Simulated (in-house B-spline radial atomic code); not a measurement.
# Th⁸⁹⁺: excited configurations in jj coupling

Aim: the energies of several excited configurations of Th⁸⁹⁺ above a reference configuration, each from its own self-consistent run.

Program: in-house B-spline radial atomic code version 1. Level of theory: Dirac-Hartree-Fock, average of configuration, Fermi nucleus, basis-set limit. These are calculated values, not measurements, unless marked.

## 1. The atom as given

| Item | Value |
| --- | --- |
| element | thorium (Z = 90) |
| charge | +89 |
| electrons | 1 |
| configuration | 1s1 |
| Hamiltonian | Dirac-Coulomb |
| nucleus | Fermi, rms radius 5.785 fm |

Settings, as recorded:

```ini
Z = 90
electrons = 1.0
configuration = 1s1
hamiltonian = dirac
method = hf
spin_polarised = False
nucleus = fermi
rms_radius = 5.7848
mass_number = 232
atomic_mass = 232.038053606
speed_of_light = 137.035999084
```

This reference run was done before. Its total energy is -4611.884969 hartree, and its levels are (the highest eight at most):

| orbital | occupation | energy (eV) | <r> (bohr) |
| --- | --- | --- | --- |
| 1s1/2 | 1 | -125495.8 | 0.01396 |

## 2. 4s1

The settings differ from step 1 so:

```diff
@@ -2,3 +2,3 @@
 electrons = 1.0
-configuration = 1s1
+configuration = 4s1
 hamiltonian = dirac
```

Main fields of the result record, rounded:

```text
{
  "status": "converged",
  "iterations": 2,
  "energy [hartree]": {"total": -280.802431277, "kinetic": 350.898076559, "nuclear": -631.700507835},
  "qed [hartree]": {"self_energy": 0.2684197, "uehling": -0.06459479, "wichmann_kroll": 0.00316217},
  "recoil [hartree]": 0.0006638677,
  "total_with_corrections [hartree]": -280.594780337,
  "orbitals [hartree, bohr; first row names the columns]": [
    ["name", "occ", "eps", "<r>"],
    ["4s1/2", 1.0, -280.80243, 0.23866]
  ],
  "sum_r [bohr^k]": {"-1": 7.02007, "1": 0.2386566, "2": 0.06453795},
  "energy_minus_base [hartree]": 4331.08254,
  "energy_minus_base_with_corrections [hartree]": 4322.2236
}
```

Wall time 0.04 s (1 thread, shared host).

energy_minus_base is the energy less that of the reference run.

## 3. 5d+1

In configurations, a minus sign after the shell means j = l − 1/2 and a plus sign j = l + 1/2; the count of electrons follows.

The settings differ from step 2 so:

```diff
@@ -2,3 +2,3 @@
 electrons = 1.0
-configuration = 4s1
+configuration = 5d+1
 hamiltonian = dirac
```

Result record:

```text
{
  "status": "converged",
  "iterations": 2,
  "energy [hartree]": {"total": -164.630106734, "kinetic": 170.030634765, "nuclear": -334.660741498, "coulomb": -2.22044604925e-16},
  "qed [hartree]": {"self_energy": 0.00642517, "uehling": -2.959794e-06, "wichmann_kroll": 6.150898e-07},
  "recoil [hartree]": 0.0003892153,
  "total_with_corrections [hartree]": -164.623294693,
  "orbitals [hartree, bohr; first row names the columns]": [
    ["name", "occ", "eps", "<r>"],
    ["5d5/2", 1.0, -164.63011, 0.37531]
  ],
  "sum_r [bohr^k]": {"-1": 3.718453, "1": 0.3753099, "2": 0.1602336},
  "energy_minus_base [hartree]": 4447.25486,
  "energy_minus_base_with_corrections [hartree]": 4438.19508
}
```

Run time: 0.04 s. Hardware: 1 thread, shared host.

## 4. 4f+1

The settings differ from step 3 so:

```diff
@@ -2,3 +2,3 @@
 electrons = 1.0
-configuration = 5d+1
+configuration = 4f+1
 hamiltonian = dirac
```

Result record:

```text
{
  "status": "converged",
  "iterations": 2,
  "energy [hartree]": {"total": -254.854357518, "kinetic": 258.360657751, "nuclear": -513.215015269, "coulomb": 4.4408920985e-16},
  "qed [hartree]": {"self_energy": 0.002775071, "uehling": -1.295554e-08, "wichmann_kroll": 4.591192e-08},
  "recoil [hartree]": 0.0006025218,
  "total_with_corrections [hartree]": -254.850979892,
  "orbitals [hartree, bohr; first row names the columns]": [
    ["name", "occ", "eps", "<r>"],
    ["4f7/2", 1.0, -254.85436, 0.19759]
  ],
  "sum_r [bohr^k]": {"-1": 5.702389, "1": 0.1975873, "2": 0.04343158},
  "energy_minus_base [hartree]": 4357.03061,
  "energy_minus_base_with_corrections [hartree]": 4347.9674
}
```

Wall time 0.04 s (1 thread, shared host).

## 5. Configuration 3d+1

The settings differ from step 4 so:

```diff
@@ -2,3 +2,3 @@
 electrons = 1.0
-configuration = 4f+1
+configuration = 3d+1
 hamiltonian = dirac
```

Result record:

```text
{
  "status": "converged",
  "iterations": 2,
  "energy [hartree]": {"total": -455.52490631, "kinetic": 466.849421299, "nuclear": -922.37432761},
  "qed [hartree]": {"self_energy": 0.02504971, "uehling": -8.00214e-06, "wichmann_kroll": 1.923982e-06},
  "recoil [hartree]": 0.001076943,
  "total_with_corrections [hartree]": -455.498785738,
  "orbitals [hartree, bohr; first row names the columns]": [
    ["name", "occ", "eps", "<r>"],
    ["3d5/2", 1.0, -455.52491, 0.11424]
  ],
  "sum_r [bohr^k]": {"-1": 10.2486, "1": 0.1142409, "2": 0.01495501},
  "energy_minus_base [hartree]": 4156.36006,
  "energy_minus_base_with_corrections [hartree]": 4147.31959
}
```

Run time: 0.04 s. Hardware: 1 thread, shared host.

## 6. 5s1

The settings differ from step 5 so:

```diff
@@ -2,3 +2,3 @@
 electrons = 1.0
-configuration = 3d+1
+configuration = 5s1
 hamiltonian = dirac
```

Result record:

```text
{
  "status": "converged",
  "iterations": 2,
  "energy [hartree]": {"total": -176.598571917, "kinetic": 213.01257583, "nuclear": -389.611147747, "coulomb": 6.66133814775e-16},
  "qed [hartree]": {"self_energy": 0.1346606, "uehling": -0.0324629, "wichmann_kroll": 0.001587021},
  "recoil [hartree]": 0.000417511,
  "total_with_corrections [hartree]": -176.494369711,
  "orbitals [hartree, bohr; first row names the columns]": [
    ["name", "occ", "eps", "<r>"],
    ["5s1/2", 1.0, -176.59857, 0.38047]
  ],
  "sum_r [bohr^k]": {"-1": 4.329605, "1": 0.3804707, "2": 0.1628464},
  "energy_minus_base [hartree]": 4435.2864,
  "energy_minus_base_with_corrections [hartree]": 4426.32401
}
```

Run time: 0.04 s. Hardware: 1 thread, shared host.

## 7. Energies above the reference

| net move | configuration | energy above the reference (eV) | with Breit, QED, recoil (eV) | largest <r> (bohr) |
| --- | --- | --- | --- | --- |
| 1s → 3d5/2 | 3d+1 | 113100.3 | 112854.3 | 0.114 |
| 1s → 4s | 4s1 | 117854.8 | 117613.7 | 0.239 |
| 1s → 4f7/2 | 4f+1 | 118560.8 | 118314.2 | 0.198 |
| 1s → 5s | 5s1 | 120690.3 | 120446.4 | 0.380 |
| 1s → 5d5/2 | 5d+1 | 121016.0 | 120769.4 | 0.375 |

The energies run from 113100.3 eV (1s → 3d5/2) to 121016.0 eV (1s → 5d5/2). 
